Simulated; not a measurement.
# Hf2N2O: the cost of one run

Method: DFT PBEsol, scalar-relativistic, plane waves, PAW.

## (1) The starting structure

It takes space group P2_1/m (No. 11, monoclinic). The conventional cell has a = 4.258 Å, b = 3.402 Å, c = 8.577 Å, α = 90.00°, β = 100.67°, γ = 90.00°. Around Hf (site symmetry m) lie 6 N at 2.09 to 2.42 Å. Hf (site symmetry m) has 3 O at 2.00 to 2.18 Å and 2 N at 2.16 to 2.30 Å as nearest neighbours. N (site symmetry m) has 4 Hf at 2.09 to 2.30 Å as nearest neighbours. N (site symmetry m) has 4 Hf at 2.12 to 2.42 Å as nearest neighbours. O (site symmetry m) has 3 Hf at 2.00 to 2.18 Å as nearest neighbours.

Coordinates:

```xyz
10
Lattice="4.2584 0.0000 -0.0162 0.0000 3.4023 0.0000 -1.5560 0.0000 8.4351" Properties=species:S:1:pos:R:3 pbc="T T T"
Hf   -0.4974    2.5517    7.5379
Hf    1.1036    2.5517    2.7608
Hf    1.5989    0.8506    5.6582
Hf    3.1999    0.8506    0.8811
N    -0.4581    0.8506    6.3266
N     1.0645    0.8506    0.8187
N     1.6379    2.5517    7.6003
N     3.1606    2.5517    2.0924
O     2.0582    2.5517    4.7210
O     0.6442    0.8506    3.6980
```

It goes back to an entry of the Materials Project, which need not be the stable form.

It is the result of an earlier relaxation at this level (volume 12.21 Å³/atom; gap on the mesh: 1.07 eV).

## (2) The reference cell

Reference values: F = -65044.6006 eV; pressure 0.02 GPa; largest force 0.004 eV/Å; gap on the mesh 1.07 eV. It was computed beforehand with the settings of the runs below.

## (3) The scan: random displacements

All atoms are moved at random with no net shift, in some cells together with a random strain.

## (4) rms move = 0.100 Å

Input file input.yaml:

```yaml
crystal:
  lattice:
    - [4.5712485776, 0.2928391278, 0.0572454617]
    - [0.2337928764, 3.1493753176, -0.0449323449]
    - [-1.5269261003, -0.2183211081, 7.8896571294]
  atoms:
    - { symbol: Hf, position: [0.2036115087, 0.7356182688, 0.9102484864] }
    - { symbol: Hf, position: [0.3864572432, 0.7690170443, 0.3275415478] }
    - { symbol: Hf, position: [0.6174004031, 0.2397752192, 0.6659354841] }
    - { symbol: Hf, position: [0.7923030205, 0.2567245068, 0.1107319063] }
    - { symbol: "N", position: [0.1544507701, 0.2554713172, 0.7407058251] }
    - { symbol: "N", position: [0.3219136528, 0.2691010124, 0.1011399949] }
    - { symbol: "N", position: [0.7253706934, 0.7529328498, 0.9027998425] }
    - { symbol: "N", position: [0.8253947284, 0.7391231633, 0.2508059306] }
    - { symbol: O, position: [0.6590805626, 0.7271453095, 0.5513896713] }
    - { symbol: O, position: [0.3140174172, 0.2550913088, 0.438701311] }
basis:
  ecutwfc: 420
kpoints:
  mp_grid: { grid: [8, 8, 4] }
hamiltonian:
  xc: pbesol
scf:
  occupations: { method: gaussian, width: 0.05 }
output:
  forces: true
  stress: true
  eigenvalues: true
  write_density: true
  write_potential: true
  elf: true
  volumetric_format: npy
```

Command:

```bash
dft run input.yaml --threads 2 --pin off --max-ram 5120MiB --backend cpu --events-out ev --progress --plain --runs-dir out
```

**Question.** How long does this run take on 2 threads of Intel Xeon Platinum 8488C (Sapphire Rapids), shared host, and how much memory does it need?

About 99 s, with a peak of 1 GiB.
